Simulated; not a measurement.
# KSi2: from a guess to a relaxed structure

The task: take a trial cell of KSi2 to zero force and stress.

Program: an electronic-structure code. Level of theory: DFT PBE, scalar-relativistic, plane waves, PAW. These are calculated values, not measurements.

## 1. Starting point

The structure is tetragonal, space group P4/mmm (No. 123). The conventional cell has a = 4.298 Å, b = 4.298 Å, c = 17.000 Å, α = 90.00°, β = 90.00°, γ = 90.00°. K (site symmetry 4/mmm) is surrounded by 8 Si at 3.25 Å. Around Si (site symmetry 4mm) lie 1 Si at 2.31 Å and 4 K at 3.25 Å.

Structure file:

```
CELL_PARAMETERS angstrom
4.29830 0.00000 0.00000
0.00000 4.29830 0.00000
0.00000 0.00000 17.00000
ATOMIC_POSITIONS crystal
K 0.00000 0.00000 0.50000
Si 0.50000 0.50000 0.56780
Si 0.50000 0.50000 0.43220
```

A structure generator made this guess: species swapped into a sheet modelled on a layer of LaSi2, with K on the La sites. The dimensions are guesses.

It is a sheet, periodic along a and b, with vacuum along c; volumes and pressures of the box carry no meaning, and space groups named for it are those of the box.

## 2. Probe: one point on a coarse mesh

input.yaml reads:

```yaml
crystal:
  lattice:
    - [4.29830487, 0.0, 0.0]
    - [0.0, 4.29830487, 0.0]
    - [0.0, 0.0, 17.0]
  atoms:
    - { symbol: K, position: [0.0, 0.0, 0.5] }
    - { symbol: Si, position: [0.5, 0.5, 0.56779824] }
    - { symbol: Si, position: [0.5, 0.5, 0.43220176] }
  periodic: [true, true, false]
basis:
  ecutwfc: 420
kpoints:
  mp_grid: { grid: [4, 4, 1] }
hamiltonian:
  xc: pbe
scf:
  occupations: { method: gaussian, width: 0.1 }
  lower_state_search: "off"
output:
  forces: true
  stress: true
  eigenvalues: true
```

Launch:

```sh
dft run input.yaml --threads 1 --pin off --max-ram 2048MiB --backend cpu --events-out ev --progress --plain --runs-dir out
```

The program printed, shortened:

```text
[...]
SCF converged after 7 iterations
Free energy (F): -2806.021024 eV
[...]
E sigma→0 (E₀):  -2806.011360 eV
Entropy (-TS):   -0.019329 eV (-6.443 meV/atom)
Fermi energy:    -5.009973 eV
[...]
--- Forces (eV/Å), atoms counted from 1 ---
  atom   1  K     -0.00000000     0.00000000     0.00000000
  atom   2  Si     0.00000000     0.00000000    -0.84221048
  atom   3  Si     0.00000000     0.00000000     0.84221048
[...]
--- 2D stress c σ (N/m, compression-positive) ---
        2.536703       0.000000       0.000000
        0.000000       2.536703       0.000000
        0.000000       0.000000       0.000000
  P = ½ c Tr σ = 2.5367 N/m
--- Band table (eV; the first three rows and the last of 6) ---
  k-point 0: bands = ["-34.8903", "-18.5105", "-18.4021", "-18.4021", "-13.2784", "-9.7576", "-5.8506", "-4.5745", "-4.5745", "-2.5328", "-2.5328", "-1.9003", "-1.2676"]
[...]
```

Wall time 4.5 s (1 thread of Arm Neoverse V1, shared host); peak memory 0.5 GiB.

From the probe: largest force 0.84 eV/Å, gap on this mesh none (metal). A guess like this is first relaxed loosely on the coarse mesh.

## 3. Rough relaxation on the coarse mesh

Changes to input.yaml since step 2:

```diff
@@ -23 +23,6 @@
   eigenvalues: true
+relax:
+  adjacent_minimum: "off"
+  f_tol: 0.04
+  max_steps: 70
+  cell: { stress_2d_tol: 0.16 }
```

Launch:

```sh
dft run input.yaml --threads 1 --pin off --max-ram 2048MiB --backend cpu --events-out ev --progress --plain --runs-dir out
```

The program printed:

```text
Warning: crystal.periodic: the lattice vector that does not repeat stood 0.000° off the slab's normal, 17.000 Å along it as the deck builds it. The run solves the slab on a vector along the normal, 28.410 Å long, with every atom where it was (on the deck's vector they left 14.69 Å outside them, and the widest stretch free of ions among them is 1.15 Å). A fractional position that the run reports is one of the run's cell, which starts as this one, and not of the deck's: it goes into a deck with that cell's vectors. The slab on that cell runs as it stands in a deck that lists each atom with its symbol and moment, types crystal.periodic and leaves out crystal.checkpoint, crystal.saddle_side, crystal.structure_sha256, crystal.space_group, crystal.setting, crystal.reduce_to_primitive, crystal.supercell, crystal.defects and each atom's wyckoff. Where those keys changed the vectors of the plane, lay the indices of each lattice_plane and lattice_line anew on these rows. Along the normal they count this vector already. An outside_sphere can name other atoms there (type this run's as sites). In the order of the run's atom list the slab is: crystal.lattice: [[4.29830487, 0.0, 0.0], [0.0, 4.29830487, 0.0], [0.0, 0.0, 28.410280320000002]]; position: [0.0, 0.0, 0.29918747383904726]; position: [0.5, 0.5, 0.3397562421517142]; position: [0.5, 0.5, 0.25861870552638033];
Warning: RAYON_NUM_THREADS=1 ignored (pool sized by the plan → 1); use --threads N
crystal.periodic: the lattice vector that does not repeat stood 0.000° off the slab's normal, 17.000 Å along it as the deck builds it. The run solves the slab on a vector along the normal, 28.410 Å long, with every atom where it was (on the deck's vector they left 14.69 Å outside them, and the widest stretch free of ions among them is 1.15 Å). A fractional position that the run reports is one of the run's cell, which starts as this one, and not of the deck's: it goes into a deck with that cell's vectors. The slab on that cell runs as it stands in a deck that lists each atom with its symbol and moment, types crystal.periodic and leaves out crystal.checkpoint, crystal.saddle_side, crystal.structure_sha256, crystal.space_group, crystal.setting, crystal.reduce_to_primitive, crystal.supercell, crystal.defects and each atom's wyckoff. Where those keys changed the vectors of the plane, lay the indices of each lattice_plane and lattice_line anew on these rows. Along the normal they count this vector already. An outside_sphere can name other atoms there (type this run's as sites). In the order of the run's atom list the slab is: crystal.lattice: [[4.29830487, 0.0, 0.0], [0.0, 4.29830487, 0.0], [0.0, 0.0, 28.410280320000002]]; position: [0.0, 0.0, 0.29918747383904726]; position: [0.5, 0.5, 0.3397562421517142]; position: [0.5, 0.5, 0.25861870552638033];
Engine: dft, aarch64-unknown-linux-gnu
Pseudopotentials: kind: paw
Pseudopotential: K, paw, valence charge 9, recommended cutoff 420 eV (normal), K.paw
Pseudopotential: Si, paw, valence charge 4, recommended cutoff 420 eV (normal), Si.paw
Functional definition: PBE
  parameter kappa = 0.804
  parameter beta = 0.06672455060314922
  exchange = pbe_x(kappa = kappa, mu = beta*pi^2/3)
  correlation = pbe_c(beta = beta)
Crystal: 3 atoms, lattice volume = 524.892 Å³
Basis set: ecut = 420 eV, 10239 PW (Γ), exchange–correlation on 60×60×384 points (8 copies of the dense FFT grid, shifted against one another)
Bands: 13, of which v1, the nominal top of the filled ones, is band 9 counted from 1 (8 counted from 0)
Symmetry: 16 space group operations
Space group: P4/mmm (ITA 123), of the structure as read, at distance tolerance 8.1e-5 Å
k-points: 6 of 16
Non-local potential: K, projectors of the file, l = 0: 3, l = 1: 2, l = 2: 2
Non-local potential: Si, projectors of the file, l = 0: 2, l = 1: 2, l = 2: 2
PAW form: soft (Blöchl's): semilocal exchange-correlation on the pseudo side does not see the compensation charge
PAW one-centre angular grid: K, 110 points (default); XC on 64 Gauss nodes
PAW one-centre angular grid: Si, 110 points (default); XC on 64 Gauss nodes
Initial density: superposition of atomic densities (neutral atoms: chi_scale 0, normalization atom), corrected by the library's trained network
Initial wavefunctions: pseudopotential atomic-orbital guess
Functional: x = pbe(κ = 0.804, μ = 0.2195149727645171), c = pbe(β = 0.06672455060314922)
SCF iter   1: F=—  HF=-2806.028241 eV  |F-HF|=—  |Δ(HF+E_count)|=         —  Δρ=2.30e-3  dr2=4.81e-2  ethr=1.77e-3  ⟨swp⟩=11.8  Hψ=756  notcnv=0
preconditioner: auto → LDOS  [insulator: Δε(μ)=0.104 eV  Ē_g=5.979 eV  σ=0.100 eV  W_gap=0.53  n_scr=32 (ndim 8)  ℏωp=4.9 eV  f_vac=0.752  D(μ)=2.77/eV (n_scr^D=8)  ε∞_Penn≈1.7  β→1.0]
SCF iter   2: F=—  HF=-2806.022377 eV  |F-HF|=—  |Δ(HF+E_count)|=   5.86e-3  Δρ=1.32e-3  dr2=1.77e-2  ethr=2.83e-4  ⟨swp⟩=2.2  Hψ=170  notcnv=0
SCF iter   3: F=—  HF=-2806.020780 eV  |F-HF|=—  |Δ(HF+E_count)|=   1.60e-3  Δρ=3.20e-4  dr2=1.06e-3  ethr=1.04e-4  ⟨swp⟩=3.5  Hψ=163  notcnv=0
SCF iter   4: F=—  HF=-2806.020903 eV  |F-HF|=—  |Δ(HF+E_count)|=   1.23e-4  Δρ=8.23e-5  dr2=5.94e-5  ethr=6.23e-6  ⟨swp⟩=2.5  Hψ=131  notcnv=0
SCF iter   5: F=—  HF=-2806.021023 eV  |F-HF|=—  |Δ(HF+E_count)|=   1.20e-4  Δρ=1.45e-5  dr2=1.14e-6  ethr=3.49e-7  ⟨swp⟩=2.2  Hψ=126  notcnv=0
SCF iter   6: F=—  HF=-2806.021024 eV  |F-HF|=—  |Δ(HF+E_count)|=   1.40e-6  Δρ=5.78e-6  dr2=2.05e-7  ethr=5.88e-10  ⟨swp⟩=11.7  Hψ=565  notcnv=0
SCF iter   7: F=-2806.021024 eV  HF=-2806.021024 eV  |F-HF|=3.50e-8  |Δ(HF+E_count)|=   4.61e-9  Δρ=1.25e-6  dr2=8.63e-9  ethr=5.88e-10  ⟨swp⟩=5.7  Hψ=322  notcnv=0
SCF 1 converged in 7 iterations: F = -2806.021024 eV  dr2 = 8.63e-9
relax step   1: F+E_penalty+E_count = -2806.02102446 eV  Δ(F+E_penalty+E_count) = +0.000e0 eV  max|allowed force component| = 8.422e-1 eV/Å  Δτ_max = 0.0000 Å  P = +2.537 N/m  Ω = 524.892 Å³  fix = [c, alpha, beta]  reactions: c +0.000 N/m  (7 SCF iters, dr2 threshold 1.00e-7 eV, accepted)
Crystal: 3 atoms, lattice volume = 558.914 Å³
Basis set: ecut = 420 eV, 11007 PW (Γ), exchange–correlation on 60×60×384 points (8 copies of the dense FFT grid, shifted against one another)
Initial density: handed on by an earlier stage of this run
Initial wavefunctions: those handed on with the density
iter 1 solved again at ethr=2.28e-5 eV; its pass at ethr=3.10e-3 eV (dr2=3.87e-3 eV) is discarded
SCF iter   1: F=—  HF=-2806.218026 eV  |F-HF|=—  |Δ(HF+E_count)|=         —  Δρ=6.94e-4  dr2=3.54e-3  ethr=2.28e-5  ⟨swp⟩=3.5  Hψ=759  notcnv=0
preconditioner: auto → LDOS  [metal: Δε(μ)=0.075 eV  Ē_g=5.996 eV  σ=0.100 eV  W_gap=0.40  n_scr=32 (ndim 8)  ℏωp=4.7 eV  f_vac=0.759  D(μ)=5.18/eV (n_scr^D=10)  β→1.0]
SCF iter   2: F=—  HF=-2806.217692 eV  |F-HF|=—  |Δ(HF+E_count)|=   3.34e-4  Δρ=3.16e-4  dr2=1.08e-3  ethr=2.08e-5  ⟨swp⟩=2.0  Hψ=96  notcnv=0
SCF iter   3: F=—  HF=-2806.217723 eV  |F-HF|=—  |Δ(HF+E_count)|=   3.09e-5  Δρ=1.30e-4  dr2=1.85e-4  ethr=6.35e-6  ⟨swp⟩=2.0  Hψ=99  notcnv=0
SCF iter   4: F=—  HF=-2806.217865 eV  |F-HF|=—  |Δ(HF+E_count)|=   1.42e-4  Δρ=3.88e-5  dr2=1.40e-5  ethr=1.09e-6  ⟨swp⟩=2.5  Hψ=112  notcnv=0
SCF iter   5: F=—  HF=-2806.217868 eV  |F-HF|=—  |Δ(HF+E_count)|=   3.41e-6  Δρ=9.05e-6  dr2=9.46e-7  ethr=8.24e-8  ⟨swp⟩=2.5  Hψ=112  notcnv=0
SCF iter   6: F=-2806.217868 eV  HF=-2806.217868 eV  |F-HF|=3.60e-8  |Δ(HF+E_count)|=   3.81e-7  Δρ=1.43e-6  dr2=1.76e-8  ethr=1.76e-9  ⟨swp⟩=9.7  Hψ=474  notcnv=0
SCF 2 converged in 6 iterations: F = -2806.217868 eV  dr2 = 1.76e-8
relax step   2: F+E_penalty+E_count = -2806.21786841 eV  Δ(F+E_penalty+E_count) = -1.968e-1 eV  max|allowed force component| = 3.708e-1 eV/Å  Δτ_max = 0.0353 Å  P = +1.619 N/m  Ω = 558.914 Å³  energy of the carried Pulay correction = -3.020e-4 eV  fix = [c, alpha, beta]  reactions: c +0.000 N/m  (6 SCF iters, dr2 threshold 3.00e-7 eV, accepted)
Crystal: 3 atoms, lattice volume = 613.107 Å³
Basis set: ecut = 420 eV, 11967 PW (Γ), exchange–correlation on 60×60×384 points (8 copies of the dense FFT grid, shifted against one another)
iter 1 solved again at ethr=1.08e-4 eV; its pass at ethr=3.10e-3 eV (dr2=1.83e-2 eV) is discarded
SCF iter   1: F=—  HF=-2806.357663 eV  |F-HF|=—  |Δ(HF+E_count)|=         —  Δρ=1.38e-3  dr2=1.83e-2  ethr=1.08e-4  ⟨swp⟩=2.3  Hψ=737  notcnv=0
preconditioner: auto → LDOS  [metal: Δε(μ)=0.104 eV  Ē_g=6.015 eV  σ=0.100 eV  W_gap=0.45  n_scr=32 (ndim 8)  ℏωp=4.5 eV  f_vac=0.763  D(μ)=7.65/eV (n_scr^D=32)  β→1.0]
SCF iter   2: F=—  HF=-2806.356696 eV  |F-HF|=—  |Δ(HF+E_count)|=   9.67e-4  Δρ=1.15e-3  dr2=1.52e-2  ethr=1.07e-4  ⟨swp⟩=2.0  Hψ=106  notcnv=0
SCF iter   3: F=—  HF=-2806.355056 eV  |F-HF|=—  |Δ(HF+E_count)|=   1.64e-3  Δρ=2.49e-4  dr2=7.98e-4  ethr=8.95e-5  ⟨swp⟩=2.2  Hψ=100  notcnv=0
SCF iter   4: F=—  HF=-2806.355085 eV  |F-HF|=—  |Δ(HF+E_count)|=   2.94e-5  Δρ=6.68e-5  dr2=6.54e-5  ethr=4.69e-6  ⟨swp⟩=2.8  Hψ=115  notcnv=0
SCF iter   5: F=—  HF=-2806.355186 eV  |F-HF|=—  |Δ(HF+E_count)|=   1.00e-4  Δρ=1.86e-5  dr2=4.20e-6  ethr=3.85e-7  ⟨swp⟩=2.3  Hψ=113  notcnv=0
SCF iter   6: F=-2806.355189 eV  HF=-2806.355188 eV  |F-HF|=3.23e-7  |Δ(HF+E_count)|=   2.76e-6  Δρ=6.49e-6  dr2=2.65e-7  ethr=1.76e-9  ⟨swp⟩=8.8  Hψ=512  notcnv=0
SCF 3 converged in 6 iterations: F = -2806.355189 eV  dr2 = 2.65e-7
relax step   3: F+E_penalty+E_count = -2806.35518868 eV  Δ(F+E_penalty+E_count) = -1.373e-1 eV  max|allowed force component| = 1.280e-1 eV/Å  Δτ_max = 0.0322 Å  P = +0.637 N/m  Ω = 613.107 Å³  energy of the carried Pulay correction = -7.460e-4 eV  fix = [c, alpha, beta]  reactions: c +0.000 N/m  (6 SCF iters, dr2 threshold 3.00e-7 eV, accepted)
Crystal: 3 atoms, lattice volume = 650.091 Å³
Basis set: ecut = 420 eV, 12639 PW (Γ), exchange–correlation on 60×60×384 points (8 copies of the dense FFT grid, shifted against one another)
iter 1 solved again at ethr=5.26e-5 eV; its pass at ethr=3.10e-3 eV (dr2=8.94e-3 eV) is discarded
SCF iter   1: F=—  HF=-2806.387736 eV  |F-HF|=—  |Δ(HF+E_count)|=         —  Δρ=6.01e-4  dr2=8.55e-3  ethr=5.26e-5  ⟨swp⟩=2.5  Hψ=701  notcnv=0
preconditioner: auto → LDOS  [metal: Δε(μ)=0.080 eV  Ē_g=5.922 eV  σ=0.100 eV  W_gap=0.39  n_scr=40 (ndim 8)  ℏωp=4.4 eV  f_vac=0.763  D(μ)=8.67/eV (n_scr^D=42)  β→1.0]
SCF iter   2: F=—  HF=-2806.386276 eV  |F-HF|=—  |Δ(HF+E_count)|=   1.46e-3  Δρ=7.43e-4  dr2=6.78e-3  ethr=5.03e-5  ⟨swp⟩=2.2  Hψ=108  notcnv=0
SCF iter   3: F=—  HF=-2806.385568 eV  |F-HF|=—  |Δ(HF+E_count)|=   7.09e-4  Δρ=2.06e-4  dr2=1.07e-3  ethr=3.99e-5  ⟨swp⟩=2.0  Hψ=98  notcnv=0
SCF iter   4: F=—  HF=-2806.385446 eV  |F-HF|=—  |Δ(HF+E_count)|=   1.21e-4  Δρ=8.22e-5  dr2=1.85e-4  ethr=6.31e-6  ⟨swp⟩=2.3  Hψ=95  notcnv=0
SCF iter   5: F=—  HF=-2806.385578 eV  |F-HF|=—  |Δ(HF+E_count)|=   1.32e-4  Δρ=2.43e-5  dr2=1.15e-5  ethr=1.09e-6  ⟨swp⟩=2.2  Hψ=110  notcnv=0
SCF iter   6: F=—  HF=-2806.385580 eV  |F-HF|=—  |Δ(HF+E_count)|=   1.89e-6  Δρ=6.64e-6  dr2=4.54e-7  ethr=6.77e-8  ⟨swp⟩=2.7  Hψ=127  notcnv=0
SCF iter   7: F=-2806.385581 eV  HF=-2806.385581 eV  |F-HF|=5.44e-8  |Δ(HF+E_count)|=   7.60e-7  Δρ=2.69e-6  dr2=6.24e-8  ethr=1.76e-9  ⟨swp⟩=9.0  Hψ=441  notcnv=0
SCF 4 converged in 7 iterations: F = -2806.385581 eV  dr2 = 6.24e-8
relax step   4: F+E_penalty+E_count = -2806.38558056 eV  Δ(F+E_penalty+E_count) = -3.039e-2 eV  max|allowed force component| = 6.323e-2 eV/Å  Δτ_max = 0.0035 Å  P = +0.140 N/m  Ω = 650.091 Å³  energy of the carried Pulay correction = -1.026e-3 eV  fix = [c, alpha, beta]  reactions: c +0.000 N/m  (7 SCF iters, dr2 threshold 3.00e-7 eV, accepted)
Crystal: 3 atoms, lattice volume = 662.586 Å³
Basis set: ecut = 420 eV, 12875 PW (Γ), exchange–correlation on 60×60×384 points (8 copies of the dense FFT grid, shifted against one another)
iter 1 solved again at ethr=9.55e-6 eV; its pass at ethr=3.10e-3 eV (dr2=1.62e-3 eV) is discarded
SCF iter   1: F=—  HF=-2806.387828 eV  |F-HF|=—  |Δ(HF+E_count)|=         —  Δρ=3.44e-4  dr2=1.25e-3  ethr=9.55e-6  ⟨swp⟩=2.7  Hψ=629  notcnv=0
preconditioner: auto → LDOS  [metal: Δε(μ)=0.024 eV  Ē_g=5.942 eV  σ=0.100 eV  W_gap=0.13  n_scr=40 (ndim 8)  ℏωp=4.3 eV  f_vac=0.762  D(μ)=9.45/eV (n_scr^D=50)  β→1.0]
SCF iter   2: F=—  HF=-2806.387829 eV  |F-HF|=—  |Δ(HF+E_count)|=   1.14e-6  Δρ=3.72e-4  dr2=1.70e-3  ethr=7.37e-6  ⟨swp⟩=2.2  Hψ=106  notcnv=0
SCF iter   3: F=—  HF=-2806.387649 eV  |F-HF|=—  |Δ(HF+E_count)|=   1.80e-4  Δρ=3.63e-5  dr2=1.80e-5  ethr=7.37e-6  ⟨swp⟩=2.0  Hψ=92  notcnv=0
SCF iter   4: F=—  HF=-2806.387863 eV  |F-HF|=—  |Δ(HF+E_count)|=   2.14e-4  Δρ=1.28e-5  dr2=2.80e-6  ethr=1.06e-7  ⟨swp⟩=2.5  Hψ=125  notcnv=0
SCF iter   5: F=—  HF=-2806.387865 eV  |F-HF|=—  |Δ(HF+E_count)|=   1.59e-6  Δρ=4.33e-6  dr2=2.84e-7  ethr=1.65e-8  ⟨swp⟩=2.3  Hψ=109  notcnv=0
SCF iter   6: F=-2806.387865 eV  HF=-2806.387865 eV  |F-HF|=2.64e-8  |Δ(HF+E_count)|=   3.67e-7  Δρ=1.31e-6  dr2=1.69e-8  ethr=1.47e-9  ⟨swp⟩=8.8  Hψ=427  notcnv=0
SCF 5 converged in 6 iterations: F = -2806.387865 eV  dr2 = 1.69e-8
relax step   5: F+E_penalty+E_count = -2806.38786516 eV  Δ(F+E_penalty+E_count) = -2.285e-3 eV  max|allowed force component| = 2.268e-2 eV/Å  Δτ_max = 0.0052 Å  P = +0.020 N/m  Ω = 662.586 Å³  energy of the carried Pulay correction = -1.116e-3 eV  fix = [c, alpha, beta]  reactions: c +0.000 N/m  (6 SCF iters, dr2 threshold 2.50e-7 eV, accepted)
Basis set: ecut = 420 eV, 12875 PW (Γ), exchange–correlation on 72×72×384 points (8 copies of the dense FFT grid, shifted against one another)
Initial wavefunctions: pseudopotential atomic-orbital guess (no wavefunctions were taken with the density)
iter 1 solved again at ethr=1.09e-6 eV; its pass at ethr=3.10e-3 eV (dr2=1.85e-4 eV) is discarded
SCF iter   1: F=—  HF=-2806.393423 eV  |F-HF|=—  |Δ(HF+E_count)|=         —  Δρ=6.67e-5  dr2=9.01e-6  ethr=1.09e-6  ⟨swp⟩=4.0  Hψ=940  notcnv=0
preconditioner: auto → LDOS  [metal: Δε(μ)=0.077 eV  Ē_g=5.944 eV  σ=0.100 eV  W_gap=0.36  n_scr=40 (ndim 8)  ℏωp=4.3 eV  f_vac=0.762  D(μ)=9.41/eV (n_scr^D=50)  β→1.0]
SCF iter   2: F=—  HF=-2806.393552 eV  |F-HF|=—  |Δ(HF+E_count)|=   1.29e-4  Δρ=3.17e-5  dr2=1.10e-5  ethr=5.30e-8  ⟨swp⟩=2.3  Hψ=144  notcnv=0
SCF iter   3: F=—  HF=-2806.393551 eV  |F-HF|=—  |Δ(HF+E_count)|=   9.61e-7  Δρ=7.70e-6  dr2=1.03e-6  ethr=5.30e-8  ⟨swp⟩=2.2  Hψ=99  notcnv=0
SCF iter   4: F=—  HF=-2806.393606 eV  |F-HF|=—  |Δ(HF+E_count)|=   5.54e-5  Δρ=1.22e-6  dr2=1.48e-8  ethr=6.04e-9  ⟨swp⟩=2.3  Hψ=114  notcnv=0
SCF iter   5: F=—  HF=-2806.393606 eV  |F-HF|=—  |Δ(HF+E_count)|=   2.31e-8  Δρ=3.73e-7  dr2=3.66e-9  ethr=8.70e-11  ⟨swp⟩=2.8  Hψ=133  notcnv=0
SCF iter   6: F=—  HF=-2806.393606 eV  |F-HF|=—  |Δ(HF+E_count)|=   4.59e-9  Δρ=2.03e-7  dr2=4.42e-10  ethr=2.15e-11  ⟨swp⟩=2.2  Hψ=126  notcnv=0
SCF iter   7: F=-2806.393606 eV  HF=-2806.393606 eV  |F-HF|=2.21e-10  |Δ(HF+E_count)|=  9.64e-11  Δρ=4.02e-8  dr2=1.43e-11  ethr=1.19e-12  ⟨swp⟩=8.5  Hψ=391  notcnv=0
SCF 6 converged in 7 iterations: F = -2806.393606 eV  dr2 = 1.43e-11
relax step   6: F+E_penalty+E_count = -2806.39360646 eV  Δ(F+E_penalty+E_count) = -5.741e-3 eV  max|allowed force component| = 1.876e-2 eV/Å  Δτ_max = 0.0000 Å  P = +0.060 N/m  Ω = 662.586 Å³  fix = [c, alpha, beta]  reactions: c +0.000 N/m  stress off target by 6.02e-2 N/m on what of the cell is left free  SCF on the basis re-selected at this cell (its energy is not comparable with the rows above)  (7 SCF iters)
basis re-selected at this cell: Δ(F+E_penalty+E_count) = -5.741e-3 eV, ΔP = +0.041 N/m vs the last step (what re-selecting the basis moved, of the pressure what is left beyond the Pulay correction that the steps carried, after the strain that the cell walked since its last selection, with what the two solves' SCF thresholds leave and, on support functions, any second-order correction that the steps lacked; it is no measure of the basis error at this ecutwfc). The dense FFT grid was sized anew with the basis: this SCF ran on 36×36×192 points, the steps before it on 30×30×192, so part of this shift can come from that change (see relax.cell in the input reference). This SCF's stress stands 6.02e-2 N/m from its target on what of the cell is left free (relax.cell.stress_2d_tol is 1.60e-1 N/m) and its largest allowed force component is 1.88e-2 eV/Å (relax.f_tol is 4.00e-2 eV/Å): within both
SCF converged after 7 iterations
Free energy (F): -2806.393606 eV
Harris-Foulkes:  -2806.393606 eV  (|F-HF|=2.21e-10)
Internal energy: -2806.346605 eV  (E = F + TS)
E sigma→0 (E₀):  -2806.370106 eV
Entropy (-TS):   -0.047001 eV (-15.667 meV/atom)
Fermi energy:    -4.907806 eV
--- Per-component energies (eV) ---
  E_band       = -250.383040
  E_kinetic    = 326.949752
  E_local      = -7491.281641  (includes V_loc(G=0)·N_el)
  E_nonlocal   = 65.832795
  E_hartree    = 3566.231078
  E_xc         = -240.974479
  E_vxc        = -251.837974  (∫ρ·V_xc dr)
  E_paw        = -1806.083459  (= ΣΔE_a)
  E_vpaw       = -32.508003  (= ΣTr[D̂ρ^β])
  E_aug_tail   = 0.000012  (compensation charges beyond the density's cutoff)
  E_ewald      = 2772.979336
  E_smearing   = -0.047001  (= −TS)
  E_closure    = -0.000000  (closes the sum)
  Σ components = -2806.393606   (vs F -2806.393606, Δ=0.00e0)
--- Forces (eV/Å), atoms counted from 1 ---
  atom   1  K     -0.00000000    -0.00000000     0.00000000
  atom   2  Si    -0.00000000     0.00000000     0.01876079
  atom   3  Si    -0.00000000     0.00000000    -0.01876079
  max |Σ_I F_I| component: 1.28e-22 eV/Å
--- 2D stress c σ (N/m, compression-positive) ---
        0.060163       0.000000       0.000000
        0.000000       0.060163       0.000000
        0.000000       0.000000       0.000000
  P = ½ c Tr σ = 0.0602 N/m
--- Band table (eV; the first three rows and the last of 6) ---
  k-point 0: bands = ["-34.8844", "-18.4459", "-18.3480", "-18.3480", "-12.8703", "-8.9589", "-5.2781", "-4.8205", "-4.8205", "-2.1393", "-2.1393", "-1.2812", "-1.1586"]
  k-point 1: bands = ["-34.8838", "-18.4437", "-18.3728", "-18.3452", "-12.7638", "-8.8911", "-5.7213", "-5.1099", "-4.9063", "-2.8480", "-1.9833", "-0.7668", "-0.4516"]
  k-point 2: bands = ["-34.8833", "-18.4414", "-18.3973", "-18.3424", "-12.6511", "-8.8185", "-6.2982", "-5.0184", "-4.9884", "-3.3565", "-1.7964", "-0.2830", "0.0367"]
  k-point 5: bands = ["-34.8823", "-18.4379", "-18.3790", "-18.3790", "-12.6405", "-8.6186", "-5.7735", "-5.7735", "-4.8316", "-3.3216", "-3.3216", "-0.9395", "0.8851"]
--- Relaxed structure (5 steps of the walk, 5 accepted, 1 SCFs on fresh bases) ---
  F+E_penalty+E_count = -2806.39360646 eV   max|allowed force component| = 1.876e-2 eV/Å   (the final SCF, on the basis selected at the relaxed cell)
  cell:  # Å, volume = 662.5858 Å³
    - [4.829290057486891, 1.641979386367601e-33, 0.0]
    - [1.641979386367601e-33, 4.829290057486891, 0.0]
    - [0.0, 0.0, 28.410280320000002]
  atoms:
    - { symbol: K, position: [8.701724062994186e-35, -1.2295597360214717e-35, 0.2991874738390473] }
    - { symbol: Si, position: [0.5, 0.5, 0.3373197137027287] }
    - { symbol: Si, position: [0.5, 0.5, 0.26105523397536595] }
```

It took 28 s on 1 thread of Arm Neoverse V1, shared host; peak memory 0.59 GiB.

The steps of the relaxation:

```csv
step,energy from step 1 (eV/cell),largest force component (eV/Å),area (Å²)
1,0.0000,0.8422,18.475
2,-0.1968,0.3708,19.673
3,-0.3342,0.1280,21.580
4,-0.3646,0.0632,22.882
5,-0.3668,0.0227,23.322
6,-0.3726,0.0188,23.322
```

Step 1 is the start. The plane-wave basis is chosen anew at step 6, where the geometry repeats and the energy can jump. The program itself set the box along c to 28.4 Å, to cut off the images.

```csv
,before,after
a (Å),4.298,4.829
b (Å),4.298,4.829
γ (°),90.0,90.0
area (Å²/atom),6.16,7.77
thickness between outermost nuclei (Å),2.31,2.17
shortest distance (Å),2.305,2.167
layer group,p4/mmm (No. 61),p4/mmm (No. 61)
```

(Part 1 of 2 ends here.)
